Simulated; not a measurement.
# C₂H₆InNO: single points with varied inputs

How do the results and run time of C₂H₆InNO respond when the settings are drawn wide?

The runs use an electronic-structure code, Gaussian basis; the settings change from run to run.

**1. The molecule**

The geometry comes from an earlier relaxation with PBE0-D4 in a triple-zeta def2 set; it is a stationary point, not always the lowest conformer. In takes a core potential in def2 sets; no spin-orbit term is included.

SMILES `[CH3][In]([NH2])[CH]=O`, 11 atoms, charge 0, spin multiplicity 1.

Atoms are counted from 1 here; the program's logs count them from 0.

Bond lengths: C1–In2 2.142 Å, C1–H6 1.090 Å, C1–H7 1.091 Å, C1–H8 1.090 Å, In2–N3 2.019 Å, In2–C4 2.225 Å, N3–H9 1.007 Å, N3–H10 1.007 Å, C4–O5 1.202 Å, C4–H11 1.121 Å. Angles: In2–C1–H6 110.1°, In2–C1–H7 109.7°, In2–C1–H8 110.4°, H6–C1–H7 108.9°, H6–C1–H8 109.4°, H7–C1–H8 108.3°, C1–In2–N3 118.2°, C1–In2–C4 130.7°, N3–In2–C4 111.1°, In2–N3–H9 124.8°, In2–N3–H10 124.5°, H9–N3–H10 110.7°, In2–C4–O5 122.8°, In2–C4–H11 118.7°, O5–C4–H11 118.5°.

**2. r2SCAN/ANO-RCC-VTZP**

Options: a point charge of 2.00 e beside it, D3(BJ) dispersion.

Contents of in.yaml:

```yaml
crystal:
  periodic: [false, false, false]
  atoms:
    - {symbol: C, position_ang: [-0.643651, 1.021992, 1.638241]}
    - {symbol: In, position_ang: [0.003692, -0.048417, -0.101097]}
    - {symbol: N, position_ang: [1.887428, -0.773178, -0.129705]}
    - {symbol: C, position_ang: [-1.070770, -0.536869, -1.987719]}
    - {symbol: O, position_ang: [-2.191297, -0.166147, -2.212846]}
    - {symbol: H, position_ang: [0.215401, 1.297113, 2.250327]}
    - {symbol: H, position_ang: [-1.312373, 0.393313, 2.228346]}
    - {symbol: H, position_ang: [-1.186248, 1.922372, 1.349798]}
    - {symbol: H, position_ang: [2.291034, -1.292807, -0.891489]}
    - {symbol: H, position_ang: [2.551661, -0.665317, 0.619252]}
    - {symbol: H, position_ang: [-0.544847, -1.152055, -2.763097]}
basis:
  gaussian: {orbitals: ANO-RCC-VTZP, point_charges: [{charge: 2.00, position_ang: [6.093, -0.829, 0.039]}]}
hamiltonian: {xc: {name: r2SCAN}, dispersion: d3bj}
output: {forces: true}
```

Started as:

```bash
$ dft run in.yaml --threads 4 --pin off --events-out ev --progress --plain --max-ram 10444MiB
```

Standard output, shortened:

```text
Warning: the engine holds no damping parameters fitted to this dispersion correction and functional, so the run takes those fitted to r2scan beside the three-body term, which d3bj leaves out (hamiltonian.dispersion, under Limitations)
Functional definition: r2SCAN
  name "r2SCAN"
  cite "Furness, Kaplan, Ning, Perdew & Sun, J. Phys. Chem. Lett. 11, 8208 (2020) doi:10.1021/acs.jpclett.0c02405"
  cite "Furness, Kaplan, Ning, Perdew & Sun, J. Phys. Chem. Lett. 11, 9248 (2020) doi:10.1021/acs.jpclett.0c03077"
  parent r2scan
[...]
1835 factors; their error is unknown
[...]
mean field -165739.17282601 eV, -6090.8022593098 hartree, gradient 5.9e-5 eV, S^2 0.000000; 1 other end points of the search recorded, 0 dependent functions left out
[...]
reference -165739.17285848 eV, -6090.8022605027 hartree; 41, 41 occupied and 231, 231 virtual orbitals, 1835 factors
Total energy: -165739.22960936 eV, -6090.8043460593 hartree
Relativity: scalar
Atom 0 at    -0.643651     1.021992     1.638241 Å, force     0.143681    -0.005276     0.075223 eV/Å
Atom 1 at     0.003692    -0.048417    -0.101097 Å, force    -1.252832     0.592135     0.408852 eV/Å
Atom 2 at     1.887428    -0.773178    -0.129705 Å, force     1.236985    -0.052270    -0.409737 eV/Å
Atom 3 at    -1.070770    -0.536869    -1.987719 Å, force    -0.481496    -0.210647    -0.824708 eV/Å
Atom 4 at    -2.191297    -0.166147    -2.212846 Å, force     0.613007    -0.042810     0.418899 eV/Å
Atom 5 at     0.215401     1.297113     2.250327 Å, force    -0.039275     0.010696     0.019964 eV/Å
Atom 6 at    -1.312373     0.393313     2.228346 Å, force     0.038747    -0.002286    -0.056592 eV/Å
Atom 7 at    -1.186248     1.922372     1.349798 Å, force     0.040430    -0.057148    -0.036016 eV/Å
Atom 8 at     2.291034    -1.292807    -0.891489 Å, force    -0.053264    -0.261749    -0.160482 eV/Å
Atom 9 at     2.551661    -0.665317     0.619252 Å, force     0.450821    -0.064220     0.433003 eV/Å
Atom 10 at    -0.544847    -1.152055    -2.763097 Å, force    -0.036018     0.044898     0.082867 eV/Å
Dipole moment:    -0.900626     0.118444    -0.042639 e Å
```

It took 20 s on 4 threads of Arm Neoverse V1, shared host; peak memory 0.67 GiB.

Largest force 1.445 eV/Å, dipole 4.37 D.

**3. HSE06/def2-mTZVP**

Options: charge +1, multiplicity 2, the search for lower states set to full.

in.yaml, as its differences from that of step 2:

```diff
@@ -15,4 +15,6 @@
 basis:
-  gaussian: {orbitals: ANO-RCC-VTZP, point_charges: [{charge: 2.00, position_ang: [6.093, -0.829, 0.039]}]}
-hamiltonian: {xc: {name: r2SCAN}, dispersion: d3bj}
-output: {forces: true}
+  gaussian: {orbitals: def2-mTZVP}
+total_charge: 1
+magnetization: {spin_polarized: true, initial_magnetization: 1}
+hamiltonian: {xc: {name: HSE06}}
+scf: {lower_state_search: full}
```

Launched as before.

Standard output, shortened:

```text
Functional definition: HSE06
  name "HSE06"
  cite "Heyd, Scuseria & Ernzerhof, J. Chem. Phys. 118, 8207 (2003) doi:10.1063/1.1564060"
  cite "Krukau, Vydrov, Izmaylov & Scuseria, J. Chem. Phys. 125, 224106 (2006) doi:10.1063/1.2404663"
  cite "Heyd & Scuseria, J. Chem. Phys. 120, 7274 (2004) doi:10.1063/1.1668634"
  cite "Ernzerhof & Perdew, J. Chem. Phys. 109, 3313 (1998) doi:10.1063/1.476928"
  cite "Perdew, Burke & Ernzerhof, Phys. Rev. Lett. 77, 3865 (1996) doi:10.1103/PhysRevLett.77.3865"
  parent pbe
[...]
  # The whole range is PBE's own exchange, as in plane waves. The composition of these papers is wPBEh.
[...]
1357 factors; their error is unknown
139 factors; integrals over basis functions are off by at most 4.0e-7 eV
[...]
mean field -10868.41836081 eV, -399.4070078812 hartree, gradient 2.2e-6 eV, S^2 0.764799; 6 other end points of the search recorded, 0 dependent functions left out
reference -10868.41841100 eV, -399.4070097256 hartree; 27, 26 occupied and 108, 109 virtual orbitals, 1357 factors
Total energy: -10868.41841100 eV, -399.4070097256 hartree
```

Run time: 24 s. Hardware: 4 threads of Arm Neoverse V1, shared host; peak memory 0.71 GiB.

⟨S²⟩ 0.765.

**4. PBE-QIDH/def2-SVPD**

This run has unrestricted orbitals, atoms shaken by 0.08 Å.

Contents of in.yaml:

```yaml
crystal:
  periodic: [false, false, false]
  atoms:
    - {symbol: C, position_ang: [-0.605504, 0.913945, 1.584212]}
    - {symbol: In, position_ang: [-0.149059, -0.111508, -0.140754]}
    - {symbol: N, position_ang: [1.883519, -0.817731, -0.116327]}
    - {symbol: C, position_ang: [-1.129843, -0.566888, -1.949888]}
    - {symbol: O, position_ang: [-2.170043, -0.131096, -2.190468]}
    - {symbol: H, position_ang: [0.298074, 1.270896, 2.183621]}
    - {symbol: H, position_ang: [-1.268090, 0.542113, 2.215969]}
    - {symbol: H, position_ang: [-1.087781, 1.980673, 1.226130]}
    - {symbol: H, position_ang: [2.312128, -1.335119, -0.751078]}
    - {symbol: H, position_ang: [2.659926, -0.744199, 0.699557]}
    - {symbol: H, position_ang: [-0.440494, -1.261336, -2.838326]}
basis:
  gaussian: {orbitals: def2-SVPD}
magnetization: {spin_polarized: true, initial_magnetization: 0}
hamiltonian: {xc: {name: PBE-QIDH}}
output: {forces: true}
```

Same command.

Standard output, shortened:

```text
Functional definition: PBE-QIDH
  name "PBE-QIDH"
  cite "Brémond, Sancho-García, Pérez-Jiménez & Adamo, J. Chem. Phys. 141, 031101 (2014) doi:10.1063/1.4890314"
  cite "Perdew, Burke & Ernzerhof, Phys. Rev. Lett. 77, 3865 (1996) doi:10.1103/PhysRevLett.77.3865"
[...]
1724 factors; integrals over basis functions are off by at most 1.0e-3 eV
[...]
mean field -10852.00340101 eV, -398.8037692352 hartree, gradient 3.4e-6 eV, S^2 0.000000; 0 other end points of the search recorded, 0 dependent functions left out
8 core orbitals not correlated: weight in the atoms' cores, before any rotation towards them, 1.000 or more for the frozen orbitals, at most 0.000 for the correlated occupied ones
reference -10852.00342049 eV, -398.8037699508 hartree; 19, 19 occupied and 136, 136 virtual orbitals, 1724 factors
second order -23.76159433 eV of doubles, -0.00000000 eV of singles
[...]
Atom 1 at    -0.149059    -0.111508    -0.140754 Å, force     2.774596    -1.031615     0.699637 eV/Å
Atom 2 at     1.883519    -0.817731    -0.116327 Å, force    -0.721000     3.424100     6.296092 eV/Å
Atom 3 at    -1.129843    -0.566888    -1.949888 Å, force     5.319339    -3.099472    -1.808170 eV/Å
Atom 4 at    -2.170043    -0.131096    -2.190468 Å, force    -4.163128     1.401395    -1.326795 eV/Å
Atom 5 at     0.298074     1.270896     2.183621 Å, force    -0.930436    -0.761596    -0.852733 eV/Å
Atom 6 at    -1.268090     0.542113     2.215969 Å, force    -3.424746    -2.162487     3.124803 eV/Å
Atom 7 at    -1.087781     1.980673     1.226130 Å, force     1.024944    -2.565454     0.809500 eV/Å
Atom 8 at     2.312128    -1.335119    -0.751078 Å, force     2.106591    -3.010840    -4.099727 eV/Å
Atom 9 at     2.659926    -0.744199     0.699557 Å, force    -3.052150     0.088290    -2.445466 eV/Å
Atom 10 at    -0.440494    -1.261336    -2.838326 Å, force    -1.830373     1.491062     1.857762 eV/Å
Dipole moment:     0.102890     0.023308     0.258746 e Å
```

Run time: 20 s. Hardware: 4 threads of Arm Neoverse V1, shared host; peak memory 0.99 GiB.

Largest force 7.228 eV/Å, dipole 1.34 D, ⟨S²⟩ 0.000.

**5. B3LYP5/def2-mTZVP**

Set apart from the defaults: a point charge of 1.00 e beside it, high accuracy.

Contents of in.yaml:

```yaml
crystal:
  periodic: [false, false, false]
  atoms:
    - {symbol: C, position_ang: [-0.643651, 1.021992, 1.638241]}
    - {symbol: In, position_ang: [0.003692, -0.048417, -0.101097]}
    - {symbol: N, position_ang: [1.887428, -0.773178, -0.129705]}
    - {symbol: C, position_ang: [-1.070770, -0.536869, -1.987719]}
    - {symbol: O, position_ang: [-2.191297, -0.166147, -2.212846]}
    - {symbol: H, position_ang: [0.215401, 1.297113, 2.250327]}
    - {symbol: H, position_ang: [-1.312373, 0.393313, 2.228346]}
    - {symbol: H, position_ang: [-1.186248, 1.922372, 1.349798]}
    - {symbol: H, position_ang: [2.291034, -1.292807, -0.891489]}
    - {symbol: H, position_ang: [2.551661, -0.665317, 0.619252]}
    - {symbol: H, position_ang: [-0.544847, -1.152055, -2.763097]}
basis:
  gaussian: {orbitals: def2-mTZVP, point_charges: [{charge: 1.00, position_ang: [6.114, 0.782, 0.310]}]}
hamiltonian: {xc: {name: B3LYP5}}
accuracy: high
```

Launched as before.

Standard output, shortened:

```text
Functional definition: B3LYP5
  name "B3LYP5"
  cite "Stephens, Devlin, Chabalowski & Frisch, J. Phys. Chem. 98, 11623 (1994) doi:10.1021/j100096a001"
  cite "Becke, Phys. Rev. A 38, 3098 (1988) doi:10.1103/PhysRevA.38.3098"
  cite "Lee, Yang & Parr, Phys. Rev. B 37, 785 (1988) doi:10.1103/PhysRevB.37.785"
  cite "Vosko, Wilk & Nusair, Can. J. Phys. 58, 1200 (1980) doi:10.1139/p80-159"
[...]
2823 factors; integrals over basis functions are off by at most 1.2e-8 eV
[...]
mean field -10880.22480157 eV, -399.8408865763 hartree, gradient 3.8e-8 eV, S^2 0.000000; 0 other end points of the search recorded, 0 dependent functions left out
reference -10880.22485260 eV, -399.8408884516 hartree; 27, 27 occupied and 108, 108 virtual orbitals, 2823 factors
Total energy: -10880.22485260 eV, -399.8408884516 hartree
```

Run time: 5.5 s. Hardware: 4 threads of Arm Neoverse V1, shared host; peak memory 0.63 GiB.

**6. wPBEh/def2-TZVPP**

Set apart from the defaults: unrestricted orbitals, a point charge of -1.00 e beside it, high accuracy.

in.yaml, as its differences from that of step 5:

```diff
@@ -15,4 +15,5 @@
 basis:
-  gaussian: {orbitals: def2-mTZVP, point_charges: [{charge: 1.00, position_ang: [6.114, 0.782, 0.310]}]}
-hamiltonian: {xc: {name: B3LYP5}}
+  gaussian: {orbitals: def2-TZVPP, point_charges: [{charge: -1.00, position_ang: [7.316, -0.657, -0.872]}]}
+magnetization: {spin_polarized: true, initial_magnetization: 0}
+hamiltonian: {xc: {name: wPBEh}}
 accuracy: high
```

The command is unchanged.

Standard output, shortened:

```text
Functional definition: wPBEh
  name "wPBEh"
  cite "Heyd, Scuseria & Ernzerhof, J. Chem. Phys. 118, 8207 (2003) doi:10.1063/1.1564060"
  cite "Krukau, Vydrov, Izmaylov & Scuseria, J. Chem. Phys. 125, 224106 (2006) doi:10.1063/1.2404663"
  cite "Heyd & Scuseria, J. Chem. Phys. 120, 7274 (2004) doi:10.1063/1.1668634"
  cite "Ernzerhof & Perdew, J. Chem. Phys. 109, 3313 (1998) doi:10.1063/1.476928"
  cite "Perdew, Burke & Ernzerhof, Phys. Rev. Lett. 77, 3865 (1996) doi:10.1103/PhysRevLett.77.3865"
  parent pbe
[...]
4737 factors; integrals over basis functions are off by at most 1.5e-8 eV
128 factors; integrals over basis functions are off by at most 1.6e-9 eV
[...]
mean field -10878.35267523 eV, -399.7720872025 hartree, gradient 2.0e-8 eV, S^2 0.000000; 0 other end points of the search recorded, 0 dependent functions left out
reference -10878.35268133 eV, -399.7720874266 hartree; 27, 27 occupied and 231, 231 virtual orbitals, 4737 factors
Total energy: -10878.35268133 eV, -399.7720874266 hartree
```

It took 25 s on 4 threads of Arm Neoverse V1, shared host; peak memory 2.3 GiB.

⟨S²⟩ 0.000.

**7. revPBE/def2-TZVPP**

Set apart from the defaults: D3(BJ) dispersion, high accuracy.

in.yaml, as its differences from that of step 6:

```diff
@@ -15,5 +15,4 @@
 basis:
-  gaussian: {orbitals: def2-TZVPP, point_charges: [{charge: -1.00, position_ang: [7.316, -0.657, -0.872]}]}
-magnetization: {spin_polarized: true, initial_magnetization: 0}
-hamiltonian: {xc: {name: wPBEh}}
+  gaussian: {orbitals: def2-TZVPP}
+hamiltonian: {xc: {name: revPBE}, dispersion: d3bj}
 accuracy: high
```

The command is unchanged.

Standard output:

```text
Functional definition: revPBE
  name "revPBE"
  cite "Zhang & Yang, Phys. Rev. Lett. 80, 890 (1998) doi:10.1103/PhysRevLett.80.890"
  cite "Perdew, Burke & Ernzerhof, Phys. Rev. Lett. 77, 3865 (1996) doi:10.1103/PhysRevLett.77.3865"
  parameter kappa = 1.245
  parameter beta = 0.06672455060314922
  exchange = pbe_x(kappa = kappa, mu = beta*pi^2/3)
  correlation = pbe_c(beta = beta)
4737 factors; integrals over basis functions are off by at most 1.5e-8 eV
mean field evaluation 1: about -10859.5046 eV, gradient 1.1e2 eV
mean field evaluation 2: about -10775.8502 eV, gradient 1.9e2 eV
mean field evaluation 4: about -10882.7596 eV, gradient 2.6e1 eV
mean field evaluation 8: about -10884.1718 eV, gradient 5.7e-1 eV
mean field evaluation 16: about -10884.1672 eV, gradient 1.5e-4 eV
mean field -10884.16721898 eV, -399.9857677439 hartree, gradient 6.7e-9 eV, S^2 0.000000; 0 other end points of the search recorded, 0 dependent functions left out
reference -10884.16722656 eV, -399.9857680227 hartree; 27, 27 occupied and 231, 231 virtual orbitals, 4737 factors
Total energy: -10884.62735969 eV, -400.0026776031 hartree
```

Run time: 15 s. Hardware: 4 threads of Arm Neoverse V1, shared host; peak memory 1.7 GiB.

**8. RPA/def2-SVPD**

Options: atoms shaken by 0.03 Å, a grid of angular degree 23.

Contents of in.yaml:

```yaml
crystal:
  periodic: [false, false, false]
  atoms:
    - {symbol: C, position_ang: [-0.672464, 1.002776, 1.670132]}
    - {symbol: In, position_ang: [-0.022587, -0.028068, -0.140073]}
    - {symbol: N, position_ang: [1.868658, -0.734305, -0.117651]}
    - {symbol: C, position_ang: [-1.122782, -0.545292, -1.995338]}
    - {symbol: O, position_ang: [-2.197385, -0.112212, -2.233677]}
    - {symbol: H, position_ang: [0.218305, 1.307595, 2.225642]}
    - {symbol: H, position_ang: [-1.315367, 0.400902, 2.222184]}
    - {symbol: H, position_ang: [-1.270748, 1.917847, 1.300281]}
    - {symbol: H, position_ang: [2.276326, -1.299134, -0.894308]}
    - {symbol: H, position_ang: [2.602986, -0.661829, 0.615408]}
    - {symbol: H, position_ang: [-0.545355, -1.165607, -2.779838]}
basis:
  gaussian: {orbitals: def2-SVPD, final_grid: {core_spheres: 8, valence_spheres: 7, degree: 23}}
hamiltonian: {xc: {name: HF}}
correlation: {method: rpa}
```

Launched as before.

Standard output:

```text
Functional definition: HF
  name "HF"
  cite "Fock, Z. Phys. 61, 126 (1930) doi:10.1007/BF01340294"
  parent pbe
  exchange = exact_x
  correlation = 0
1721 factors; integrals over basis functions are off by at most 1.3e-3 eV
mean field evaluation 1: about -10811.7891 eV, gradient 5.0e1 eV
mean field evaluation 2: about -10812.1487 eV, gradient 5.0e1 eV
mean field evaluation 4: about -10817.8669 eV, gradient 4.4e0 eV
mean field evaluation 8: about -10817.9596 eV, gradient 5.5e-1 eV
mean field evaluation 16: about -10817.9615 eV, gradient 2.0e-6 eV
mean field -10817.96153527 eV, -397.5527537434 hartree, gradient 2.0e-6 eV, S^2 0.000000; 0 other end points of the search recorded, 0 dependent functions left out
8 core orbitals not correlated: weight in the atoms' cores, before any rotation towards them, 1.000 or more for the frozen orbitals, at most 0.000 for the correlated occupied ones
reference -10817.96153527 eV, -397.5527537434 hartree; 19, 19 occupied and 136, 136 virtual orbitals, 1721 factors
Total energy: -10841.26407767 eV, -398.4091063817 hartree
```

It took 3.6 s on 4 threads of Arm Neoverse V1, shared host; peak memory 0.47 GiB.

**9. RPBE/def2-mTZVPP**

This run has charge +1, multiplicity 2, atoms shaken by 0.15 Å, a point charge of 0.50 e beside it, D3(BJ) with three-body dispersion, the search for lower states set to full.

Contents of in.yaml:

```yaml
crystal:
  periodic: [false, false, false]
  atoms:
    - {symbol: C, position_ang: [-0.451630, 1.172261, 1.588983]}
    - {symbol: In, position_ang: [-0.056247, -0.023892, -0.273633]}
    - {symbol: N, position_ang: [1.938589, -0.644919, -0.314560]}
    - {symbol: C, position_ang: [-0.997019, -0.507584, -1.949936]}
    - {symbol: O, position_ang: [-2.295528, -0.134558, -2.468302]}
    - {symbol: H, position_ang: [0.157364, 1.297802, 2.395757]}
    - {symbol: H, position_ang: [-1.561541, 0.119700, 2.286945]}
    - {symbol: H, position_ang: [-0.935007, 1.676891, 1.348764]}
    - {symbol: H, position_ang: [2.241481, -1.262195, -0.710417]}
    - {symbol: H, position_ang: [2.526573, -0.624794, 0.408394]}
    - {symbol: H, position_ang: [-0.536246, -1.065843, -2.662625]}
basis:
  gaussian: {orbitals: def2-mTZVPP, point_charges: [{charge: 0.50, position_ang: [7.418, -0.210, -0.359]}]}
total_charge: 1
magnetization: {spin_polarized: true, initial_magnetization: 1}
hamiltonian: {xc: {name: RPBE}, dispersion: d3bjatm}
scf: {lower_state_search: full}
```

The command is unchanged.

Standard output, shortened:

```text
Functional definition: RPBE
  name "RPBE"
  cite "Hammer, Hansen & Nørskov, Phys. Rev. B 59, 7413 (1999) doi:10.1103/PhysRevB.59.7413"
  cite "Perdew, Burke & Ernzerhof, Phys. Rev. Lett. 77, 3865 (1996) doi:10.1103/PhysRevLett.77.3865"
[...]
1385 factors; their error is unknown
[...]
mean field -10865.72778752 eV, -399.3081311364 hartree, gradient 2.6e-5 eV, S^2 0.771764; 9 other end points of the search recorded, 0 dependent functions left out
reference -10865.72784115 eV, -399.3081331074 hartree; 27, 26 occupied and 125, 126 virtual orbitals, 1385 factors
Total energy: -10867.11023332 eV, -399.3589350826 hartree
```

Wall time 14 s (4 threads of Arm Neoverse V1, shared host); peak memory 0.43 GiB.

⟨S²⟩ 0.772.

**10. All runs side by side**

| level | charge | multiplicity | geometry | functions | energy (eV) | time |
| --- | --- | --- | --- | --- | --- | --- |
| r2SCAN/ANO-RCC-VTZP | 0 | 1 | relaxed, point charge | 272 | -165739.230 | 20 s |
| HSE06/def2-mTZVP | 1 | 2 | relaxed | 135 | -10868.418 | 24 s |
| PBE-QIDH/def2-SVPD | 0 | 1 | shaken | 163 | -10859.924 | 20 s |
| B3LYP5/def2-mTZVP | 0 | 1 | relaxed, point charge | 135 | -10880.225 | 5.5 s |
| wPBEh/def2-TZVPP | 0 | 1 | relaxed, point charge | 258 | -10878.353 | 25 s |
| revPBE/def2-TZVPP | 0 | 1 | relaxed | 258 | -10884.627 | 15 s |
| RPA/def2-SVPD | 0 | 1 | shaken | 163 | -10841.264 | 3.6 s |
| RPBE/def2-mTZVPP | 1 | 2 | shaken, point charge | 152 | -10867.110 | 14 s |

**11. What came out**

| quantity | value |
| --- | --- |
| runs | 8 |
| quickest | RPA/def2-SVPD, 3.6 s |
| slowest | wPBEh/def2-TZVPP, 25 s |

What this shows: The runs differ in state or geometry as well as level, so their energies can't be set against each other. wPBEh/def2-TZVPP took 7 times as long as RPA/def2-SVPD. The jobs differ in tasks and options as well as level.
